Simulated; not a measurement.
**C2H9GaO2: single points with varied inputs**

Aim: run C2H9GaO2 under a spread of inputs, and see what each costs and gives.

The runs use an electronic-structure code, Gaussian basis; the settings change from run to run.

## (1) The relaxed structure

The geometry comes from an earlier relaxation with PBE0-D4 in a triple-zeta def2 set; it is a stationary point, not always the lowest conformer.

14 atoms, charge 0, spin multiplicity 1.

Atoms are counted from 1 here; the program's logs count them from 0.

Bond lengths: C1–Ga2 1.959 Å, C1–H6 1.092 Å, C1–H7 1.091 Å, C1–H8 1.093 Å, Ga2–C3 1.975 Å, Ga2–O4 1.860 Å, Ga2–O5 2.196 Å, C3–H9 1.093 Å, C3–H10 1.093 Å, C3–H11 1.093 Å, O4–H12 0.958 Å, O5–H13 0.983 Å, O5–H14 0.962 Å. Angles: Ga2–C1–H6 111.5°, Ga2–C1–H7 110.0°, Ga2–C1–H8 110.8°, H6–C1–H7 108.6°, H6–C1–H8 107.8°, H7–C1–H8 108.0°, C1–Ga2–C3 129.2°, C1–Ga2–O4 113.0°, C1–Ga2–O5 101.8°, C3–Ga2–O4 114.7°, C3–Ga2–O5 103.5°, O4–Ga2–O5 78.6°, Ga2–C3–H9 110.6°, Ga2–C3–H10 111.3°, Ga2–C3–H11 111.7°, H9–C3–H10 107.2°, H9–C3–H11 107.6°, H10–C3–H11 108.3° and more.

## (2) B3LYP/def2-mTZVP

Options: coordinates scaled by 0.96, D3(BJ) dispersion.

The input, in.yaml:

```yaml
crystal:
  periodic: [false, false, false]
  atoms:
    - {symbol: C, position_ang: [-1.406650, 1.397904, 0.237035]}
    - {symbol: Ga, position_ang: [-0.239005, -0.072910, 0.129402]}
    - {symbol: C, position_ang: [1.223542, -0.525769, 1.247552]}
    - {symbol: O, position_ang: [-0.918347, -1.438338, -0.799292]}
    - {symbol: O, position_ang: [0.654461, 0.221103, -1.757793]}
    - {symbol: H, position_ang: [-0.880527, 2.299449, 0.333208]}
    - {symbol: H, position_ang: [-2.001133, 1.447546, -0.624203]}
    - {symbol: H, position_ang: [-2.043127, 1.307447, 1.066028]}
    - {symbol: H, position_ang: [0.885040, -0.829652, 2.193370]}
    - {symbol: H, position_ang: [1.858067, 0.296517, 1.395482]}
    - {symbol: H, position_ang: [1.790529, -1.312214, 0.846592]}
    - {symbol: H, position_ang: [-0.689166, -2.271505, -0.484569]}
    - {symbol: H, position_ang: [0.196770, -0.579469, -1.957537]}
    - {symbol: H, position_ang: [1.557259, 0.031857, -1.797436]}
basis:
  gaussian: {orbitals: def2-mTZVP}
hamiltonian: {xc: {name: B3LYP}, dispersion: d3bj}
```

Started as:

```bash
> dft run in.yaml --threads 4 --pin off --events-out ev --progress --plain --max-ram 11315MiB
```

The log of the run:

```text
Functional definition: B3LYP
  name "B3LYP"
  cite "Stephens, Devlin, Chabalowski & Frisch, J. Phys. Chem. 98, 11623 (1994) doi:10.1021/j100096a001"
  cite "Becke, Phys. Rev. A 38, 3098 (1988) doi:10.1103/PhysRevA.38.3098"
  cite "Lee, Yang & Parr, Phys. Rev. B 37, 785 (1988) doi:10.1103/PhysRevB.37.785"
  cite "Vosko, Wilk & Nusair, Can. J. Phys. 58, 1200 (1980) doi:10.1139/p80-159"
  parameter a0 = 0.2
  parameter ax = 0.72
  parameter ac = 0.81
  exchange = (1 - a0 - ax)*slater_x + ax*b88_x + a0*exact_x
  correlation = (1 - ac)*vwn_rpa_c + ac*lyp_c
1477 factors; their error is unknown
mean field evaluation 1: about -58674.7323 eV, gradient 1.1e2 eV
mean field evaluation 2: about -58649.9279 eV, gradient 1.6e2 eV
mean field evaluation 4: about -58697.3112 eV, gradient 8.8e0 eV
mean field evaluation 8: about -58697.4525 eV, gradient 1.6e-1 eV
mean field evaluation 16: about -58697.5757 eV, gradient 2.1e-4 eV
mean field -58697.57567734 eV, -2157.0961194965 hartree, gradient 4.2e-5 eV, S^2 0.000000; 0 other end points of the search recorded, 0 dependent functions left out
reference -58697.57597575 eV, -2157.0961304627 hartree; 34, 34 occupied and 115, 115 virtual orbitals, 1477 factors
Total energy: -58698.03079129 eV, -2157.1128446255 hartree
```

Wall time 0.75 s (4 threads of AMD EPYC 9R45, shared host); peak memory 0.36 GiB.

## (3) PBE/def2-TZVPD

Options: a point charge of 0.50 e beside it, high accuracy.

The input, in.yaml:

```yaml
crystal:
  periodic: [false, false, false]
  atoms:
    - {symbol: C, position_ang: [-1.465261, 1.456150, 0.246911]}
    - {symbol: Ga, position_ang: [-0.248963, -0.075948, 0.134794]}
    - {symbol: C, position_ang: [1.274523, -0.547676, 1.299533]}
    - {symbol: O, position_ang: [-0.956611, -1.498268, -0.832596]}
    - {symbol: O, position_ang: [0.681730, 0.230315, -1.831035]}
    - {symbol: H, position_ang: [-0.917215, 2.395259, 0.347091]}
    - {symbol: H, position_ang: [-2.084514, 1.507860, -0.650211]}
    - {symbol: H, position_ang: [-2.128258, 1.361924, 1.110446]}
    - {symbol: H, position_ang: [0.921916, -0.864221, 2.284760]}
    - {symbol: H, position_ang: [1.935486, 0.308872, 1.453627]}
    - {symbol: H, position_ang: [1.865134, -1.366889, 0.881867]}
    - {symbol: H, position_ang: [-0.717881, -2.366151, -0.504760]}
    - {symbol: H, position_ang: [0.204968, -0.603613, -2.039101]}
    - {symbol: H, position_ang: [1.622144, 0.033185, -1.872329]}
basis:
  gaussian: {orbitals: def2-TZVPD, point_charges: [{charge: 0.50, position_ang: [6.602, -0.625, 0.136]}]}
hamiltonian: {xc: {name: PBE}}
accuracy: high
```

Launched as before.

The log of the run:

```text
Functional definition: PBE
  name "PBE"
  cite "Perdew, Burke & Ernzerhof, Phys. Rev. Lett. 77, 3865 (1996) doi:10.1103/PhysRevLett.77.3865"
  parent pbe
  parameter kappa = 0.804
  parameter beta = 0.06672455060314922
  exchange = pbe_x(kappa = kappa, mu = beta*pi^2/3)
  correlation = pbe_c(beta = beta)
4800 factors; integrals over basis functions are off by at most 4.5e-9 eV
mean field evaluation 1: about -58653.1568 eV, gradient 1.3e2 eV
mean field evaluation 2: about -58541.2477 eV, gradient 2.4e2 eV
mean field evaluation 4: about -58681.3182 eV, gradient 1.6e1 eV
mean field evaluation 8: about -58681.7726 eV, gradient 1.7e-1 eV
mean field evaluation 16: about -58681.7738 eV, gradient 1.1e-4 eV
mean field -58681.77377904 eV, -2156.5154104450 hartree, gradient 9.7e-9 eV, S^2 0.000000; 0 other end points of the search recorded, 0 dependent functions left out
reference -58681.77378513 eV, -2156.5154106686 hartree; 34, 34 occupied and 255, 255 virtual orbitals, 4800 factors
Total energy: -58681.77378513 eV, -2156.5154106686 hartree
```

It took 7 s on 4 threads of AMD EPYC 9R45, shared host; peak memory 2.5 GiB.

## (4) r2SCAN50/ANO-RCC-VTZP

Set apart from the defaults: charge +1, multiplicity 2, coordinates scaled by 1.25, D4 dispersion, high accuracy.

The input, in.yaml:

```yaml
crystal:
  periodic: [false, false, false]
  atoms:
    - {symbol: C, position_ang: [-1.831576, 1.820188, 0.308639]}
    - {symbol: Ga, position_ang: [-0.311204, -0.094935, 0.168493]}
    - {symbol: C, position_ang: [1.593154, -0.684595, 1.624417]}
    - {symbol: O, position_ang: [-1.195764, -1.872835, -1.040745]}
    - {symbol: O, position_ang: [0.852162, 0.287894, -2.288793]}
    - {symbol: H, position_ang: [-1.146519, 2.994074, 0.433864]}
    - {symbol: H, position_ang: [-2.605642, 1.884826, -0.812764]}
    - {symbol: H, position_ang: [-2.660322, 1.702405, 1.388058]}
    - {symbol: H, position_ang: [1.152396, -1.080276, 2.855951]}
    - {symbol: H, position_ang: [2.419358, 0.386090, 1.817034]}
    - {symbol: H, position_ang: [2.331418, -1.708612, 1.102334]}
    - {symbol: H, position_ang: [-0.897351, -2.957689, -0.630950]}
    - {symbol: H, position_ang: [0.256210, -0.754516, -2.548876]}
    - {symbol: H, position_ang: [2.027680, 0.041481, -2.340411]}
basis:
  gaussian: {orbitals: ANO-RCC-VTZP}
total_charge: 1
magnetization: {spin_polarized: true, initial_magnetization: 1}
hamiltonian: {xc: {name: r2SCAN50}, dispersion: d4}
accuracy: high
```

The command is unchanged.

The log of the run (excerpt; [...] marks lines left out):

```text
Functional definition: r2SCAN50
  name "r2SCAN50"
  cite "Bursch, Neugebauer, Ehlert & Grimme, J. Chem. Phys. 156, 134105 (2022) doi:10.1063/5.0086040"
  cite "Furness, Kaplan, Ning, Perdew & Sun, J. Phys. Chem. Lett. 11, 8208 (2020) doi:10.1021/acs.jpclett.0c02405"
  cite "Furness, Kaplan, Ning, Perdew & Sun, J. Phys. Chem. Lett. 11, 9248 (2020) doi:10.1021/acs.jpclett.0c03077"
  parent r2scan
[...]
5742 factors; integrals over basis functions are off by at most 4.3e-9 eV
[...]
mean field -59190.25583804 eV, -2175.2017814516 hartree, gradient 8.6e-8 eV, S^2 1.190373; 10 other end points of the search recorded, 0 dependent functions left out
reference -59190.25584259 eV, -2175.2017816189 hartree; 34, 33 occupied and 255, 256 virtual orbitals, 5742 factors
Total energy: -59190.33082149 eV, -2175.2045370426 hartree
Relativity: scalar
```

It took 3 min on 4 threads of AMD EPYC 9R45, shared host; peak memory 4.8 GiB.

⟨S²⟩ 1.190. The spin excess of 0.44 shows a contaminated determinant.

## (5) PBE/aug-cc-pVTZ

This run has D3(BJ) dispersion, high accuracy.

The input, in.yaml:

```yaml
crystal:
  periodic: [false, false, false]
  atoms:
    - {symbol: C, position_ang: [-1.465261, 1.456150, 0.246911]}
    - {symbol: Ga, position_ang: [-0.248963, -0.075948, 0.134794]}
    - {symbol: C, position_ang: [1.274523, -0.547676, 1.299533]}
    - {symbol: O, position_ang: [-0.956611, -1.498268, -0.832596]}
    - {symbol: O, position_ang: [0.681730, 0.230315, -1.831035]}
    - {symbol: H, position_ang: [-0.917215, 2.395259, 0.347091]}
    - {symbol: H, position_ang: [-2.084514, 1.507860, -0.650211]}
    - {symbol: H, position_ang: [-2.128258, 1.361924, 1.110446]}
    - {symbol: H, position_ang: [0.921916, -0.864221, 2.284760]}
    - {symbol: H, position_ang: [1.935486, 0.308872, 1.453627]}
    - {symbol: H, position_ang: [1.865134, -1.366889, 0.881867]}
    - {symbol: H, position_ang: [-0.717881, -2.366151, -0.504760]}
    - {symbol: H, position_ang: [0.204968, -0.603613, -2.039101]}
    - {symbol: H, position_ang: [1.622144, 0.033185, -1.872329]}
basis:
  gaussian: {orbitals: aug-cc-pVTZ}
hamiltonian: {xc: {name: PBE}, dispersion: d3bj}
accuracy: high
output: {forces: true}
```

The command is unchanged.

The log of the run (excerpt; [...] marks lines left out):

```text
Functional definition: PBE
  name "PBE"
  cite "Perdew, Burke & Ernzerhof, Phys. Rev. Lett. 77, 3865 (1996) doi:10.1103/PhysRevLett.77.3865"
  parent pbe
[...]
6875 factors; integrals over basis functions are off by at most 4.8e-9 eV
[...]
mean field -58682.73679948 eV, -2156.5508007931 hartree, gradient 8.8e-9 eV, S^2 0.000000; 0 other end points of the search recorded, 0 dependent functions left out
[...]
reference -58682.73680727 eV, -2156.5508010794 hartree; 34, 34 occupied and 416, 416 virtual orbitals, 6875 factors
Total energy: -58682.98410639 eV, -2156.5598891544 hartree
Atom 0 at    -1.465261     1.456150     0.246911 Å, force     0.003083    -0.019177    -0.026989 eV/Å
Atom 1 at    -0.248963    -0.075948     0.134794 Å, force     0.104990     0.196984     0.313837 eV/Å
Atom 2 at     1.274523    -0.547676     1.299533 Å, force    -0.009748     0.000613    -0.010167 eV/Å
[...]
Atom 4 at     0.681730     0.230315    -1.831035 Å, force    -0.179900     0.621307    -0.059040 eV/Å
Atom 5 at    -0.917215     2.395259     0.347091 Å, force     0.113133     0.164399     0.017364 eV/Å
Atom 6 at    -2.084514     1.507860    -0.650211 Å, force    -0.121894     0.012840    -0.170102 eV/Å
Atom 7 at    -2.128258     1.361924     1.110446 Å, force    -0.113477    -0.031322     0.158661 eV/Å
Atom 8 at     0.921916    -0.864221     2.284760 Å, force    -0.075076    -0.055980     0.179382 eV/Å
Atom 9 at     1.935486     0.308872     1.453627 Å, force     0.117261     0.164501     0.024885 eV/Å
Atom 10 at     1.865134    -1.366889     0.881867 Å, force     0.102611    -0.150652    -0.084571 eV/Å
Atom 11 at    -0.717881    -2.366151    -0.504760 Å, force     0.149269    -0.465766     0.161596 eV/Å
Atom 12 at     0.204968    -0.603613    -2.039101 Å, force    -0.207150    -0.454585    -0.094447 eV/Å
Atom 13 at     1.622144     0.033185    -1.872329 Å, force     0.475587    -0.125813    -0.020711 eV/Å
Dipole moment:     0.507303    -0.132244    -0.033469 e Å
```

Run time: 28 s. Hardware: 4 threads of AMD EPYC 9R45, shared host; peak memory 7.8 GiB.

Largest force 0.650 eV/Å, dipole 2.52 D.

(Part 1 of 2 ends here.)
